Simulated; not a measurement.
# CdTe: a line through an energy map

Aim: follow the energy of CdTe (P6_3mc, No. 186; 4 atoms in the cell) along one coordinate, lattice constant c, with the other held at lattice constant a (and b) = 4.793 Å.

Computed with an electronic-structure code (DFT PBE, scalar-relativistic, plane waves, PAW, unless a step's input says otherwise).

3 further runs of the same task are left out: 3 set aside as unsound or not needed.

## (1) The structure to begin with

Symmetry: P6_3mc, No. 186, hexagonal system. The conventional cell has a = 4.676 Å, b = 4.676 Å, c = 7.669 Å, α = 90.00°, β = 90.00°, γ = 120.00°. Cd (site symmetry 3m) is surrounded by 4 Te at 2.87 Å. Te (site symmetry 3m) is surrounded by 4 Cd at 2.87 Å.

Coordinates:

```cif
data_structure
_symmetry_space_group_name_H-M 'P6_3mc'
_symmetry_Int_Tables_number 186
_cell_length_a 4.6759
_cell_length_b 4.6759
_cell_length_c 7.6685
_cell_angle_alpha 90.000
_cell_angle_beta 90.000
_cell_angle_gamma 120.000
_cell_volume 145.20
loop_
_atom_site_label
_atom_site_type_symbol
_atom_site_symmetry_multiplicity
_atom_site_Wyckoff_symbol
_atom_site_fract_x
_atom_site_fract_y
_atom_site_fract_z
_atom_site_occupancy
Cd1 Cd 2 b 0.33333 0.66667 0.00025 1
Te1 Te 2 b 0.33333 0.66667 0.37475 1
```

It goes back to an entry of the Materials Project, which need not be the stable form.

It is the result of an earlier relaxation at this level (volume 36.30 Å³/atom; gap on the mesh: 0.61 eV).

## (2) Plan of the line

The energy is mapped over the lattice constants a and c of the conventional cell.

The axes are (1) lattice constant a (and b): 5 values from 4.442 to 4.910 Å; (2) lattice constant c: 5 values from 7.055 to 8.282 Å.

Nothing else is relaxed (fractional coordinates fixed). Energies count from the relaxed crystal. Points are written as (first, second).

## (3) The run at (4.793 Å, 7.055 Å)

Contents of input.yaml:

```yaml
crystal:
  lattice:
    - [4.7928, 0.0, 0.0]
    - [-2.3964, 4.1506865553, 0.0]
    - [0.0, 0.0, 7.0551]
  atoms:
    - { symbol: Cd, position: [0.3333333333, 0.6666666667, 0.0002450465] }
    - { symbol: Cd, position: [0.6666666667, 0.3333333333, 0.5002450465] }
    - { symbol: Te, position: [0.3333333333, 0.6666666667, 0.3747549535] }
    - { symbol: Te, position: [0.6666666667, 0.3333333333, 0.8747549535] }
basis:
  ecutwfc: 420
kpoints:
  mp_grid: { grid: [9, 9, 4] }
hamiltonian:
  xc: pbe
  pseudopotentials: { kind: paw, paw: { folder: soft_1 } }
scf:
  occupations: { method: gaussian, width: 0.05 }
output:
  forces: true
  stress: true
  eigenvalues: true
  write_density: true
  write_potential: true
  elf: true
  volumetric_format: npy
```

The run is started by

```console
dft run input.yaml --threads 1 --pin off --max-ram 2048MiB --backend cpu --events-out ev --progress --plain --runs-dir out
```

The log of the run, cut to the lines that bear on the results:

```text
Warning: RAYON_NUM_THREADS=1 ignored (pool sized by the plan → 1); use --threads N
[...]
Pseudopotentials: kind: paw
Pseudopotential: Cd, paw, valence charge 20, recommended cutoff 420 eV (normal), <dir>
Pseudopotential: Te, paw, valence charge 16, recommended cutoff 420 eV (normal), <dir>
Functional definition: PBE
[...]
Crystal: 4 atoms, lattice volume = 140.350 Å³
Basis set: ecut = 420 eV, 2711 PW (Γ), exchange–correlation on 72×72×96 points (8 copies of the dense FFT grid, shifted against one another)
Bands: 44, of which v1, the nominal top of the filled ones, is band 36 counted from 1 (35 counted from 0)
Symmetry: 12 space group operations
Space group: P63mc (ITA 186), of the structure as read, at distance tolerance 5.2e-5 Å
k-points: 36 of 324 (time reversal used)
[...]
SCF iter   1: F=—  HF=-30470.755371 eV  |F-HF|=—  |Δ(HF+E_count)|=         —  Δρ=2.11e-2  dr2=4.39e-1  ethr=3.10e-3  ⟨swp⟩=9.1  Hψ=7020  notcnv=0  defer=5
[...]
SCF iter   8: F=-30470.699285 eV  HF=-30470.699285 eV  |F-HF|=1.52e-7  |Δ(HF+E_count)|=   4.03e-6  Δρ=4.90e-6  dr2=5.21e-8  ethr=1.39e-10  ⟨swp⟩=15.5  Hψ=12650  notcnv=0
[...]
SCF converged after 8 iterations
Free energy (F): -30470.699285 eV
[...]
E sigma→0 (E₀):  -30470.699285 eV
Fermi energy:    7.416491 eV
[...]
--- Forces (eV/Å), atoms counted from 1 ---
  atom   1  Cd     0.00000000    -0.00000000    -1.02428196
  atom   2  Cd     0.00000000     0.00000000    -1.02428196
  atom   3  Te    -0.00000000    -0.00000000     1.02426321
  atom   4  Te     0.00000000     0.00000000     1.02426321
[...]
--- Stress (GPa, compression-positive) ---
       -0.937557      -0.000000      -0.000000
        0.000000      -0.937557       0.000000
        0.000000      -0.000000       8.572309
  P = ⅓ Tr σ = 2.2324 GPa (22.324 kbar)
--- Band table (eV; the first three rows and the last of 36) ---
[...]
```

Run time: 51 s. Hardware: 1 thread of Arm Neoverse N1, shared host; peak memory 0.43 GiB.

Density in a lattice plane of the grid's cell (edges 4.79 and 7.06 Å, at 0.333 of the third edge), which holds Cd and Te.

Ten even steps from '0' (0.02 e/Å³) to '9' (24.50 e/Å³):
```
0000000000121000
0000000002563000
0000000002563000
0000000000121000
0000000000000000
0000000000000000
0000000000000000
0000000000110000
0000000002553000
0000000003995100
0000000002553000
0000000000110000
0000000000000000
0000000000000000
0000000000000000
0000000000000000
0000000000000000
0000000000000000
0000000000000000
0000000000000000
```
Columns run along the first of these edges and rows up along the second, over one cell in 16 and 20 even steps from the bottom left corner. Atoms in the plane (fractional): Cd at (0.67, 0.50), Te at (0.67, 0.87).

ELF in the same plane.

Values, 12 rows by 8 columns:
```
0.47 0.14 0.18 0.66 0.44 0.04 0.11 0.58
0.53 0.11 0.18 0.66 0.43 0.04 0.11 0.54
0.31 0.04 0.07 0.47 0.62 0.47 0.51 0.64
0.09 0.02 0.03 0.16 0.31 0.28 0.29 0.29
0.13 0.15 0.13 0.15 0.26 0.41 0.36 0.20
0.26 0.53 0.48 0.19 0.33 0.93 0.70 0.24
0.47 0.66 0.65 0.30 0.23 0.42 0.37 0.17
0.53 0.63 0.62 0.41 0.16 0.20 0.18 0.19
0.31 0.47 0.44 0.22 0.08 0.06 0.06 0.10
0.09 0.18 0.16 0.06 0.04 0.05 0.05 0.04
0.13 0.16 0.14 0.15 0.43 0.60 0.58 0.32
0.26 0.16 0.16 0.44 0.65 0.48 0.52 0.69
```
Columns run along the first of these edges and rows up along the second, over one cell in 8 and 12 even steps from the bottom left corner. Atoms in the plane (fractional): Cd at (0.67, 0.50), Te at (0.67, 0.87).

Both are smooth fields of the valence electrons: close to the nuclei they are not physical.

Maxima of ELF outside the ion cores: 0.70 beside Te, off the lines to its neighbours, 1.3 Å from Te.

On the map this point reads 75 meV/atom.

## (4) Changed: mp_grid.grid [3, 3, 1], xc rpbe, occupations.method tetrahedron_uncorrected, ecutwfc left out, width left out

Contents of input.yaml:

```yaml
crystal:
  lattice:
    - [4.7928, 0.0, 0.0]
    - [-2.3964, 4.1506865553, 0.0]
    - [0.0, 0.0, 7.0551]
  atoms:
    - { symbol: Cd, position: [0.3333333333, 0.6666666667, 0.0002450465] }
    - { symbol: Cd, position: [0.6666666667, 0.3333333333, 0.5002450465] }
    - { symbol: Te, position: [0.3333333333, 0.6666666667, 0.3747549535] }
    - { symbol: Te, position: [0.6666666667, 0.3333333333, 0.8747549535] }
kpoints:
  mp_grid: { grid: [3, 3, 1] }
hamiltonian:
  xc: rpbe
  pseudopotentials: { kind: paw, paw: { folder: soft_1 } }
scf:
  occupations: { method: tetrahedron_uncorrected }
output:
  forces: true
  eigenvalues: true
  stress: true
```

The run is started by

```console
dft run input.yaml --threads 1 --pin off --max-ram 2048MiB --backend cpu --events-out ev --progress --plain --runs-dir out
```

The log of the run:

```text
Warning: RAYON_NUM_THREADS=1 ignored (pool sized by the plan → 1); use --threads N
band count auto-derived: 46 (N_el = 72.0; filled up to band 36; 44 by the electrons, moments and atoms)
Engine: dft, aarch64-unknown-linux-gnu
[... 3 set-up lines as earlier in the session ...]
Functional definition: RPBE
  parameter kappa = 0.804
  parameter beta = 0.06672455060314922
  exchange = rpbe_x(kappa = kappa, mu = beta*pi^2/3)
  correlation = pbe_c(beta = beta)
Crystal: 4 atoms, lattice volume = 140.350 Å³
Basis set: ecut = 420 eV, 2711 PW (Γ), exchange–correlation on 72×72×96 points (8 copies of the dense FFT grid, shifted against one another)
Bands: 46, of which v1, the nominal top of the filled ones, is band 36 counted from 1 (35 counted from 0)
[... 2 set-up lines as earlier in the session ...]
k-points: 3 of 9
Non-local potential: Cd, projectors of the file, l = 0: 3, l = 1: 2, l = 2: 2, l = 3: 1
Non-local potential: Te, projectors of the file, l = 0: 2, l = 1: 2, l = 2: 2, l = 3: 1
PAW form: soft (Blöchl's): semilocal exchange-correlation on the pseudo side does not see the compensation charge
PAW frozen core: Cd, regenerated for the run's functional, and the local potential with it (the file was generated under x = pbe(κ = 0.804, μ = 0.2195149727645171), c = pbe(β = 0.06672455060314922))
PAW frozen core: Te, regenerated for the run's functional, and the local potential with it (the file was generated under x = pbe(κ = 0.804, μ = 0.2195149727645171), c = pbe(β = 0.06672455060314922))
PAW one-centre angular grid: Cd, 590 points (default); XC on 64 Gauss nodes
PAW one-centre angular grid: Te, 590 points (default); XC on 64 Gauss nodes
Initial density: superposition of atomic densities (chi_scale 0.1, normalization cell, long waves kept (reshape's long-wave potential 0.00 eV rms))
Initial wavefunctions: pseudopotential atomic-orbital guess
Functional: x = rpbe, c = pbe(β = 0.06672455060314922)
SCF iter   1: F=—  HF=-30505.263001 eV  |F-HF|=—  |Δ(HF+E_count)|=         —  Δρ=2.26e-2  dr2=5.07e-1  ethr=3.10e-3  ⟨swp⟩=9.7  Hψ=629  notcnv=0
preconditioner: auto → Resta (q_TF=auto, 2.441 Å⁻¹)  ε∞=3.3  [insulator: Δε(μ)=0.867 eV  Ē_g=12.317 eV  n_scr=34 (ndim 8)  ℏωp=18.8 eV  f_vac=0.159  ε∞_Penn≈3.3]
SCF iter   2: F=—  HF=-30505.204554 eV  |F-HF|=—  |Δ(HF+E_count)|=   5.84e-2  Δρ=1.07e-2  dr2=1.29e-1  ethr=7.04e-4  ⟨swp⟩=2.3  Hψ=228  notcnv=0  defer=13
SCF iter   3: F=—  HF=-30505.228382 eV  |F-HF|=—  |Δ(HF+E_count)|=   2.38e-2  Δρ=4.20e-3  dr2=2.26e-2  ethr=1.79e-4  ⟨swp⟩=3.7  Hψ=228  notcnv=0  defer=13
SCF iter   4: F=—  HF=-30505.234909 eV  |F-HF|=—  |Δ(HF+E_count)|=   6.53e-3  Δρ=7.06e-4  dr2=1.23e-3  ethr=3.14e-5  ⟨swp⟩=2.3  Hψ=201  notcnv=0  defer=13
SCF iter   5: F=—  HF=-30505.237044 eV  |F-HF|=—  |Δ(HF+E_count)|=   2.13e-3  Δρ=3.17e-4  dr2=3.06e-4  ethr=1.71e-6  ⟨swp⟩=4.0  Hψ=222  notcnv=0  defer=13
SCF iter   6: F=—  HF=-30505.237906 eV  |F-HF|=—  |Δ(HF+E_count)|=   8.63e-4  Δρ=8.60e-5  dr2=1.52e-5  ethr=4.24e-7  ⟨swp⟩=4.3  Hψ=230  notcnv=0  defer=13
SCF iter   7: F=—  HF=-30505.238020 eV  |F-HF|=—  |Δ(HF+E_count)|=   1.14e-4  Δρ=2.66e-5  dr2=1.14e-6  ethr=2.11e-8  ⟨swp⟩=4.3  Hψ=240  notcnv=0  defer=13
SCF iter   8: F=-30505.238027 eV  HF=-30505.238027 eV  |F-HF|=2.60e-7  |Δ(HF+E_count)|=   6.91e-6  Δρ=5.64e-6  dr2=5.92e-8  ethr=1.39e-10  ⟨swp⟩=8.0  Hψ=744  notcnv=0
SCF 1 converged in 8 iterations: F = -30505.238027 eV  dr2 = 5.92e-8
SCF converged after 8 iterations
Free energy (F): -30505.238027 eV
Harris-Foulkes:  -30505.238027 eV  (|F-HF|=2.60e-7)
Internal energy: -30505.238027 eV  (E = F + TS)
E sigma→0 (E₀):  -30505.238027 eV
Fermi energy:    7.162964 eV
--- Per-component energies (eV) ---
  E_band       = -1597.852150
  E_kinetic    = 1225.242766
  E_local      = -11839.351020  (includes V_loc(G=0)·N_el)
  E_nonlocal   = 369.504426
  E_hartree    = 5576.346014
  E_xc         = -558.125487
  E_vxc        = -594.646611  (∫ρ·V_xc dr)
  E_paw        = -17578.917946  (= ΣΔE_a)
  E_vpaw       = -1911.295812  (= ΣTr[D̂ρ^β])
  E_aug_tail   = 0.000930  (compensation charges beyond the density's cutoff)
  E_ewald      = -7699.635411
  E_core_change = -0.302301  (= ΣΔE_core)
  E_smearing   = -0.000000  (= −TS)
  E_closure    = 0.000000  (closes the sum)
  Σ components = -30505.238027   (vs F -30505.238027, Δ=0.00e0)
--- Forces (eV/Å), atoms counted from 1 ---
  atom   1  Cd     0.00000000    -0.00000000    -1.18839450
  atom   2  Cd    -0.00000000     0.00000000    -1.18839450
  atom   3  Te    -0.00000000    -0.00000000     1.18835184
  atom   4  Te    -0.00000000     0.00000000     1.18835184
  max |Σ_I F_I| component: 8.53e-5 eV/Å
--- Stress (GPa, compression-positive) ---
        1.649789       0.000000      -0.000000
        0.000000       1.649789       0.000000
       -0.000000       0.000000       7.175188
  P = ⅓ Tr σ = 3.4916 GPa (34.916 kbar)
--- Band table (eV) ---
  k-point 0: bands = ["-94.9688", "-94.9688", "-56.0399", "-56.0398", "-56.0217", "-56.0217", "-56.0217", "-56.0217", "-28.7854", "-28.7852", "-28.7700", "-28.7700", "-28.7693", "-28.7693", "-28.7557", "-28.7557", "-28.7557", "-28.7557", "-3.8641", "-3.4305", "-1.1381", "-1.0487", "-1.0487", "-0.9747", "-0.9747", "-0.8742", "-0.8742", "-0.8458", "-0.8458", "-0.3809", "2.8897", "6.0686", "6.0686", "7.0897", "7.0897", "7.1630", "8.0723", "8.3412", "11.4640", "11.4640", "12.8871", "12.8871", "13.0754", "14.5395", "14.6378", "14.6378"]
  k-point 1: bands = ["-94.9688", "-94.9688", "-56.0398", "-56.0398", "-56.0217", "-56.0217", "-56.0217", "-56.0217", "-28.7853", "-28.7852", "-28.7700", "-28.7700", "-28.7695", "-28.7693", "-28.7558", "-28.7557", "-28.7556", "-28.7555", "-3.6358", "-3.3950", "-1.0863", "-1.0297", "-0.9773", "-0.9298", "-0.9236", "-0.8663", "-0.8534", "-0.8315", "-0.7568", "-0.2849", "3.1120", "4.3474", "4.6125", "5.3564", "6.2383", "6.6837", "9.4613", "9.9984", "11.7926", "12.1410", "12.8196", "13.8490", "14.4064", "14.8406", "14.9194", "15.1709"]
  k-point 2: bands = ["-94.9688", "-94.9688", "-56.0398", "-56.0398", "-56.0217", "-56.0217", "-56.0217", "-56.0217", "-28.7852", "-28.7852", "-28.7701", "-28.7698", "-28.7698", "-28.7692", "-28.7557", "-28.7556", "-28.7556", "-28.7556", "-3.4503", "-3.4503", "-1.0420", "-1.0158", "-1.0158", "-0.9066", "-0.8876", "-0.8876", "-0.8489", "-0.8308", "-0.4042", "-0.4042", "3.4958", "3.4958", "4.2664", "5.2513", "5.2513", "5.8335", "10.8490", "11.1685", "11.1685", "13.5509", "13.6532", "13.6532", "14.1659", "14.1659", "15.3842", "16.1096"]
```

Wall time 4.1 s (1 thread of Arm Neoverse N1, shared host); peak memory 0.32 GiB.

| run | ending | energy change | pressure (GPa) | gap (eV) | force (eV/Å) | cycles | time |
| --- | --- | --- | --- | --- | --- | --- | --- |
| step 3 | converged | - | 2.2 | 0.80 | 1.02 | 8 | 51 s |
| variant | converged | not comparable | 3.5 | 0.91 | 1.19 | 8 | 4.1 s |

After a change of functional the difference of the totals has no physical meaning; the pressure goes from 2.2 to 3.5 GPa, the gap on the mesh goes from 0.80 to 0.91 eV and the largest force goes from 1.02 to 1.19 eV/Å. The k-point mesh and smearing changed too.

(Continued in part 2 of 2.)
